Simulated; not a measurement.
# C2H8SSi: single points with varied inputs, part 2 of 2

Gaussian basis; the settings change from run to run. The steps go on from the part before.

## (8) wB97M-V/def2-mTZVPP

Set apart from the defaults: atoms shaken by 0.08 Å.

The input, in.yaml:

```yaml
crystal:
  periodic: [false, false, false]
  atoms:
    - {symbol: C, position_ang: [-0.239688, 1.922427, 0.652723]}
    - {symbol: C, position_ang: [-0.332876, 0.447272, 0.417956]}
    - {symbol: S, position_ang: [0.576662, 0.084681, -1.066238]}
    - {symbol: Si, position_ang: [0.267562, -2.068076, -1.039656]}
    - {symbol: H, position_ang: [0.833088, 2.311906, 0.773872]}
    - {symbol: H, position_ang: [-0.870663, 2.276533, 1.592645]}
    - {symbol: H, position_ang: [-0.742298, 2.606194, -0.217144]}
    - {symbol: H, position_ang: [-1.352682, 0.101910, 0.377764]}
    - {symbol: H, position_ang: [0.380544, 0.007277, 1.168633]}
    - {symbol: H, position_ang: [1.113840, -2.614091, -2.078713]}
    - {symbol: H, position_ang: [1.132696, -2.804108, 0.359016]}
    - {symbol: H, position_ang: [-0.982804, -2.428592, -1.010044]}
basis:
  gaussian: {orbitals: def2-mTZVPP}
hamiltonian: {xc: {name: wB97M-V}}
output: {forces: true}
```

Run with:

```bash
dft run in.yaml --threads 2 --pin off --events-out ev --progress --plain --max-ram 32768MiB --backend cpu
```

Log:

```text
Functional definition: wB97M-V
  name "wB97M-V"
  cite "Mardirossian & Head-Gordon, J. Chem. Phys. 144, 214110 (2016) doi:10.1063/1.4952647"
  cite "Becke, J. Chem. Phys. 107, 8554 (1997) doi:10.1063/1.475007"
  cite "Vydrov & Van Voorhis, J. Chem. Phys. 133, 244103 (2010) doi:10.1063/1.3521275"
  # Of w^i u^j: cxij and so on, Table III.
  parameter omega = 0.3/bohr
  parameter cx = 0.15
  parameter cx01 = 1.007
  parameter cx10 = 0.259
  parameter css00 = 0.443
  parameter css04 = -1.437
  parameter css10 = -4.535
  parameter css20 = -3.390
  parameter css43 = 4.278
  parameter cos00 = 1.000
  parameter cos10 = 1.358
  parameter cos20 = 2.924
  parameter cos21 = -8.812
  parameter cos60 = -1.390
  parameter cos61 = 9.142
  parameter b = 6.0
  parameter c = 0.01
  gx(w, u) = 1 - cx + cx01*u + cx10*w
  gss(w, u) = css00 + css04*u^4 + css10*w + css20*w^2 + css43*w^4*u^3
  gos(w, u) = cos00 + cos10*w + (cos20 + cos21*u)*w^2 + (cos60 + cos61*u)*w^6
  exchange = spin_sum(e_x_unif_sr(omega)*gx(b97_w, b97_u_x)) + cx*exact_x_sr(omega) + exact_x_lr(omega)
  correlation = spin_sum(e_c_pw_mod_same_spin*gss(b97_w, b97_u_same))
      + integral(e_c_pw_mod_opposite_spin*gos(b97_w_opposite, b97_u_opposite)) + vv10(b, c)
1229 factors; integrals over basis functions are off by at most 1.1e-3 eV
342 factors; integrals over basis functions are off by at most 6.8e-6 eV
mean field evaluation 1: about -20912.2133 eV, gradient 3.0e1 eV
mean field evaluation 2: about -20912.9614 eV, gradient 2.5e1 eV
mean field evaluation 4: about -20914.4359 eV, gradient 7.9e-1 eV
mean field evaluation 8: about -20914.5140 eV, gradient 6.1e-2 eV
mean field evaluation 16: about -20914.5140 eV, gradient 6.7e-5 eV
mean field -20914.51402767 eV, -768.5942141501 hartree, gradient 6.7e-5 eV, S^2 0.000000; 0 other end points of the search recorded, 0 dependent functions left out
the calculation of the forces begins
reference -20914.51407821 eV, -768.5942160075 hartree; 25, 25 occupied and 107, 107 virtual orbitals, 1229 factors
Total energy: -20914.51407821 eV, -768.5942160075 hartree
Atom 0 at    -0.239688     1.922427     0.652723 Å, force    -1.610487     4.179000     0.172530 eV/Å
Atom 1 at    -0.332876     0.447272     0.417956 Å, force     1.820965     0.355875     1.432867 eV/Å
Atom 2 at     0.576662     0.084681    -1.066238 Å, force     0.167503    -1.171488    -1.743792 eV/Å
Atom 3 at     0.267562    -2.068076    -1.039656 Å, force     6.658603     0.712829     2.609275 eV/Å
Atom 4 at     0.833088     2.311906     0.773872 Å, force    -1.544229    -0.730257    -0.144047 eV/Å
Atom 5 at    -0.870663     2.276533     1.592645 Å, force     1.458332    -0.935300    -1.657180 eV/Å
Atom 6 at    -0.742298     2.606194    -0.217144 Å, force     1.265505    -1.840545     1.756908 eV/Å
Atom 7 at    -1.352682     0.101910     0.377764 Å, force    -0.203792    -0.368523     0.333502 eV/Å
Atom 8 at     0.380544     0.007277     1.168633 Å, force    -1.678518    -0.111237    -0.004387 eV/Å
Atom 9 at     1.113840    -2.614091    -2.078713 Å, force    -0.081060    -0.151309    -0.713728 eV/Å
Atom 10 at     1.132696    -2.804108     0.359016 Å, force    -1.672528     1.327178    -2.049080 eV/Å
Atom 11 at    -0.982804    -2.428592    -1.010044 Å, force    -4.580293    -1.266221     0.007131 eV/Å
Dipole moment:    -0.292507     0.011433     0.156998 e Å
```

It took 12 s on 2 threads, shared host.

Largest force 7.187 eV/Å, dipole 1.60 D.

## (9) PBE0-DH/6-31++G**

Set apart from the defaults: charge +1, multiplicity 2, density fitting with def2-universal-jkfit, finite nuclei.

The input, in.yaml:

```yaml
crystal:
  periodic: [false, false, false]
  atoms:
    - {symbol: C, position_ang: [-0.254772, 1.973428, 0.687789]}
    - {symbol: C, position_ang: [-0.239589, 0.471506, 0.490628]}
    - {symbol: S, position_ang: [0.616632, 0.066815, -1.072300]}
    - {symbol: Si, position_ang: [0.452376, -2.049204, -1.015178]}
    - {symbol: H, position_ang: [0.760003, 2.373048, 0.738621]}
    - {symbol: H, position_ang: [-0.767682, 2.224802, 1.619443]}
    - {symbol: H, position_ang: [-0.774738, 2.471639, -0.132874]}
    - {symbol: H, position_ang: [-1.257000, 0.077196, 0.444626]}
    - {symbol: H, position_ang: [0.281994, -0.021376, 1.313862]}
    - {symbol: H, position_ang: [1.108418, -2.555968, -2.245107]}
    - {symbol: H, position_ang: [1.123952, -2.609888, 0.188794]}
    - {symbol: H, position_ang: [-0.972693, -2.476997, -0.984306]}
basis:
  gaussian: {orbitals: "6-31++G**", fitting: {mean_field: def2-universal-jkfit}, nuclear_model: gaussian}
total_charge: 1
magnetization: {spin_polarized: true, initial_magnetization: 1}
hamiltonian: {xc: {name: PBE0-DH}}
output: {forces: true}
```

Launched as before.

Log:

```text
Functional definition: PBE0-DH
  name "PBE0-DH"
  cite "Brémond & Adamo, J. Chem. Phys. 135, 024106 (2011) doi:10.1063/1.3604569"
  cite "Perdew, Burke & Ernzerhof, Phys. Rev. Lett. 77, 3865 (1996) doi:10.1103/PhysRevLett.77.3865"
  parameter a = 1/2
  parameter c = 1/8
  exchange = (1 - a)*pbe_x + a*exact_x
  correlation = (1 - c)*pbe_c + c*(mp2_os + mp2_ss)
550 factors; integrals over basis functions are off by at most 3.4e-1 eV
mean field evaluation 1: about -20886.0507 eV, gradient 4.2e1 eV
mean field evaluation 2: about -20886.0496 eV, gradient 4.2e1 eV
mean field evaluation 4: about -20894.0937 eV, gradient 1.2e1 eV
mean field evaluation 8: about -20895.0393 eV, gradient 1.3e-1 eV
mean field evaluation 16: about -20895.0403 eV, gradient 1.1e-3 eV
mean field -20895.04033240 eV, -767.8785690485 hartree, gradient 5.0e-6 eV, S^2 0.756665; 1 other end points of the search recorded, 0 dependent functions left out
12 core orbitals not correlated: weight in the atoms' cores, before any rotation towards them, 1.000 or more for the frozen orbitals, at most 0.000 for the correlated occupied ones
reference -20895.04037390 eV, -767.8785705737 hartree; 13, 12 occupied and 107, 108 virtual orbitals, 550 factors
second order -16.75741765 eV of doubles, -0.00000000 eV of singles
the calculation of the forces begins
Total energy: -20897.13505111 eV, -767.9555485412 hartree
Atom 0 at    -0.254772     1.973428     0.687789 Å, force     0.116697     0.258879    -0.177819 eV/Å
Atom 1 at    -0.239589     0.471506     0.490628 Å, force     0.042051     0.748652     0.011131 eV/Å
Atom 2 at     0.616632     0.066815    -1.072300 Å, force    -0.292520     0.974488     0.629725 eV/Å
Atom 3 at     0.452376    -2.049204    -1.015178 Å, force     0.047255    -2.808332    -0.402241 eV/Å
Atom 4 at     0.760003     2.373048     0.738621 Å, force    -0.116968     0.000017     0.081125 eV/Å
Atom 5 at    -0.767682     2.224802     1.619443 Å, force     0.058253    -0.123305    -0.115883 eV/Å
Atom 6 at    -0.774738     2.471639    -0.132874 Å, force    -0.010840    -0.005374     0.142800 eV/Å
Atom 7 at    -1.257000     0.077196     0.444626 Å, force     0.022717    -0.249979    -0.173363 eV/Å
Atom 8 at     0.281994    -0.021376     1.313862 Å, force     0.111391    -0.256549    -0.122983 eV/Å
Atom 9 at     1.108418    -2.555968    -2.245107 Å, force    -0.064306     0.353301     0.155766 eV/Å
Atom 10 at     1.123952    -2.609888     0.188794 Å, force     0.013191     0.556956    -0.030994 eV/Å
Atom 11 at    -0.972693    -2.476997    -0.984306 Å, force     0.073078     0.551245     0.002736 eV/Å
Dipole moment:    -0.068778    -0.113927     0.109797 e Å
```

Wall time 17 s (2 threads, shared host).

Largest force 2.837 eV/Å, ⟨S²⟩ 0.757.

## (10) wB97M-V/cc-pVTZ

Set apart from the defaults: relativity set to none, the search for lower states set to full.

Changes to in.yaml since step 9:

```diff
@@ -16,6 +16,5 @@
 basis:
-  gaussian: {orbitals: "6-31++G**", fitting: {mean_field: def2-universal-jkfit}, nuclear_model: gaussian}
-total_charge: 1
-magnetization: {spin_polarized: true, initial_magnetization: 1}
-hamiltonian: {xc: {name: PBE0-DH}}
+  gaussian: {orbitals: cc-pVTZ}
+hamiltonian: {xc: {name: wB97M-V}, pseudopotentials: {relativity: none}}
+scf: {lower_state_search: full}
 output: {forces: true}
```

Launched as before.

Log:

```text
Functional definition: wB97M-V
  name "wB97M-V"
  cite "Mardirossian & Head-Gordon, J. Chem. Phys. 144, 214110 (2016) doi:10.1063/1.4952647"
  cite "Becke, J. Chem. Phys. 107, 8554 (1997) doi:10.1063/1.475007"
  cite "Vydrov & Van Voorhis, J. Chem. Phys. 133, 244103 (2010) doi:10.1063/1.3521275"
  # Of w^i u^j: cxij and so on, Table III.
  parameter omega = 0.3/bohr
  parameter cx = 0.15
  parameter cx01 = 1.007
  parameter cx10 = 0.259
  parameter css00 = 0.443
  parameter css04 = -1.437
  parameter css10 = -4.535
  parameter css20 = -3.390
  parameter css43 = 4.278
  parameter cos00 = 1.000
  parameter cos10 = 1.358
  parameter cos20 = 2.924
  parameter cos21 = -8.812
  parameter cos60 = -1.390
  parameter cos61 = 9.142
  parameter b = 6.0
  parameter c = 0.01
  gx(w, u) = 1 - cx + cx01*u + cx10*w
  gss(w, u) = css00 + css04*u^4 + css10*w + css20*w^2 + css43*w^4*u^3
  gos(w, u) = cos00 + cos10*w + (cos20 + cos21*u)*w^2 + (cos60 + cos61*u)*w^6
  exchange = spin_sum(e_x_unif_sr(omega)*gx(b97_w, b97_u_x)) + cx*exact_x_sr(omega) + exact_x_lr(omega)
  correlation = spin_sum(e_c_pw_mod_same_spin*gss(b97_w, b97_u_same))
      + integral(e_c_pw_mod_opposite_spin*gos(b97_w_opposite, b97_u_opposite)) + vv10(b, c)
1367 factors; their error is unknown
343 factors; integrals over basis functions are off by at most 1.2e-5 eV
mean field evaluation 1: about -20914.0787 eV, gradient 3.5e1 eV
mean field evaluation 2: about -20915.2008 eV, gradient 2.7e1 eV
mean field evaluation 4: about -20916.8686 eV, gradient 1.2e0 eV
mean field evaluation 8: about -20916.8849 eV, gradient 3.2e-1 eV
mean field evaluation 16: about -20916.8850 eV, gradient 3.9e-5 eV
mean field -20916.88501710 eV, -768.6813464044 hartree, gradient 3.9e-5 eV, S^2 0.000000; 0 other end points of the search recorded, 0 dependent functions left out
the calculation of the forces begins
reference -20916.88507029 eV, -768.6813483592 hartree; 25, 25 occupied and 215, 215 virtual orbitals, 1367 factors
Total energy: -20916.88507029 eV, -768.6813483592 hartree
Atom 0 at    -0.254772     1.973428     0.687789 Å, force    -0.019496     0.222485     0.058958 eV/Å
Atom 1 at    -0.239589     0.471506     0.490628 Å, force    -0.114896    -0.203733     0.178451 eV/Å
Atom 2 at     0.616632     0.066815    -1.072300 Å, force     0.102218     0.121047    -0.164500 eV/Å
Atom 3 at     0.452376    -2.049204    -1.015178 Å, force    -0.017367    -0.276055    -0.002404 eV/Å
Atom 4 at     0.760003     2.373048     0.738621 Å, force    -0.080595    -0.040006    -0.009305 eV/Å
Atom 5 at    -0.767682     2.224802     1.619443 Å, force     0.046875    -0.010869    -0.083001 eV/Å
Atom 6 at    -0.774738     2.471639    -0.132874 Å, force     0.044200    -0.047222     0.062777 eV/Å
Atom 7 at    -1.257000     0.077196     0.444626 Å, force     0.092461     0.041096     0.016005 eV/Å
Atom 8 at     0.281994    -0.021376     1.313862 Å, force    -0.056317     0.050371    -0.068219 eV/Å
Atom 9 at     1.108418    -2.555968    -2.245107 Å, force    -0.054972     0.040874     0.104291 eV/Å
Atom 10 at     1.123952    -2.609888     0.188794 Å, force    -0.055107     0.057133    -0.093867 eV/Å
Atom 11 at    -0.972693    -2.476997    -0.984306 Å, force     0.112997     0.044878     0.000815 eV/Å
Dipole moment:    -0.152060     0.016589     0.271712 e Å
```

It took 21 s on 2 threads, shared host; peak memory 0.87 GiB.

Largest force 0.294 eV/Å, dipole 1.50 D.

## (11) All runs side by side

| level | charge | multiplicity | geometry | functions | energy (eV) | time |
| --- | --- | --- | --- | --- | --- | --- |
| revPBE/6-31G | 0 | 1 | shaken | 60 | -20910.793 | 2.1 s |
| B3LYP/6-31++G** | 0 | 1 | shaken | 132 | -20916.945 | 4.1 s |
| B2GP-PLYP/def2-SVPD | 0 | 1 | relaxed | 155 | -20897.988 | 17 s |
| B97/def2-SVPD | 0 | 1 | relaxed | 155 | -20907.747 | 9.5 s |
| PBE-QIDH/def2-mTZVP | 1 | 2 | relaxed | 106 | -20893.178 | 15 s |
| PBE0/6-31++G** | 0 | 1 | relaxed, point charge | 132 | -20907.738 | 12 s |
| wB97M-V/def2-mTZVPP | 0 | 1 | shaken | 132 | -20914.514 | 12 s |
| PBE0-DH/6-31++G** | 1 | 2 | relaxed | 132 | -20897.135 | 17 s |
| wB97M-V/cc-pVTZ | 0 | 1 | relaxed | 240 | -20916.885 | 21 s |

## (12) Outcome

This closing draws on all 2 parts.

```
                                         quantity                  value
                                             runs                      9
                                         quickest    revPBE/6-31G, 2.1 s
                                          slowest  wB97M-V/cc-pVTZ, 21 s
spread of total energies, same state and geometry                18.9 eV
                  dipole, same state and geometry         1.50 to 1.59 D
```

In words: wB97M-V/cc-pVTZ took 10 times as long as revPBE/6-31G. The jobs differ in tasks and options as well as level. Total energies at one charge and spin differ by 19 eV between levels, so only differences within one level mean anything. At the PBE0-D4/def2-TZVP geometry and in the same state, runs without warnings or point charges leave forces up to 0.69 eV/Å (B97/def2-SVPD), against 7.2 eV/Å where the atoms were moved. At that geometry and state the dipole changes by 6 % between the lowest and highest value.
